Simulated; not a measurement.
**The series with 20 electrons, Ca to Hs⁸⁸⁺**

The task here is to estimate one member of a computed series from the others.

The numbers are computed with a radial shooting solver on a logarithmic mesh, Libxc functionals (Dirac Kohn-Sham, LDA (Slater exchange, Perdew-Wang correlation), spin-unpolarised, spherical densities, finite nucleus; open shells fill j = l - 1/2 first), except any that are marked as measured or tabulated.

### What is computed

```
electrons     : 20
ions          : Ca, Ni⁸⁺, Kr¹⁶⁺, Ru²⁴⁺, Te³²⁺, Nd⁴⁰⁺, Er⁴⁸⁺, Os⁵⁶⁺, Po⁶⁴⁺, U⁷²⁺, Fm⁸⁰⁺, Hs⁸⁸⁺
configuration : NIST ground configuration of each
```

Set-up of the first run:

Input:

```text
Z 20
configuration [Ar] 4s2
relativity Dirac
functional lda,pw
spin unpolarised
j_filling energy
nucleus finite rms 3.4776 fm
c 137.035999084
```

Steps of the session up to this table: Ca, [Ar] 4s2; Ni⁸⁺, [Ar] 3d2; Kr¹⁶⁺, [Ar] 3d2; Ru²⁴⁺, [Ar] 3d2; Te³²⁺, [Ar] 3d2; Nd⁴⁰⁺, [Ar] 3d2; Er⁴⁸⁺, [Ar] 3d2; Os⁵⁶⁺, [Ar] 3d2; Po⁶⁴⁺, [Ar] 3d2; U⁷²⁺, [Ar] 3d2; Fm⁸⁰⁺, [Ar] 3d2; Hs⁸⁸⁺, [Ar] 3d2.

One table of the session follows, with a row left open; its other results are not shown here.

| ion | E (hartree) | ε(2p3/2) (eV) | ε(3s1/2) (eV) | ε(3p1/2) (eV) | ε(3p3/2) (eV) |
| --- | --- | --- | --- | --- | --- |
| Ca | -678.69488 | -333.28 | -46.827 | -28.242 | -27.853 |
| Ni⁸⁺ | ? | ? | ? | ? | ? |
| Kr¹⁶⁺ | -2656.81816 | -2186.0 | -736.11 | -674.68 | -664.27 |
| Ru²⁴⁺ | -4171.40770 | -3781.6 | -1399.5 | -1314.5 | -1286.2 |
| Te³²⁺ | -6055.21730 | -5819.5 | -2280.4 | -2170.2 | -2106.8 |
| Nd⁴⁰⁺ | -8329.0508 | -8303.4 | -3391.5 | -3254.3 | -3128.6 |
| Er⁴⁸⁺ | -11020.3912 | -11238.3 | -4750.1 | -4583.7 | -4355.0 |
| Os⁵⁶⁺ | -14165.8873 | -14630.4 | -6379.9 | -6181.3 | -5790.2 |
| Po⁶⁴⁺ | -17814.6163 | -18487.0 | -8312.5 | -8078.5 | -7439.1 |
| U⁷²⁺ | -22033.2075 | -22816 | -10591.3 | -10318.8 | -9307.7 |
| Fm⁸⁰⁺ | -26918.1103 | -27626 | -13278.5 | -12965.1 | -11402.3 |
| Hs⁸⁸⁺ | -32607.1431 | -32927 | -16462.1 | -16112.2 | -13730.4 |

Estimate the missing values for Ni⁸⁺.

As computed: E (hartree): -1495.99311; ε(2p3/2) (eV): -1031.1; ε(3s1/2) (eV): -281.75; ε(3p1/2) (eV): -242.80; ε(3p3/2) (eV): -240.06. In the column «E (hartree)» it lies between Kr¹⁶⁺ (-2656.81816) and Ca (-678.69488).

**Reading.** From Ca to Hs⁸⁸⁺ the 3p3/2 level deepens by a factor 493 and shrinks by a factor 10.6. The order of these tabulated levels, which need not hold every outer shell, does not change along the series.

Time and hardware: 12 timed runs behind this took 0.07 to 0.08 s of wall time each (median 0.07 s), on one thread (processor not recorded).
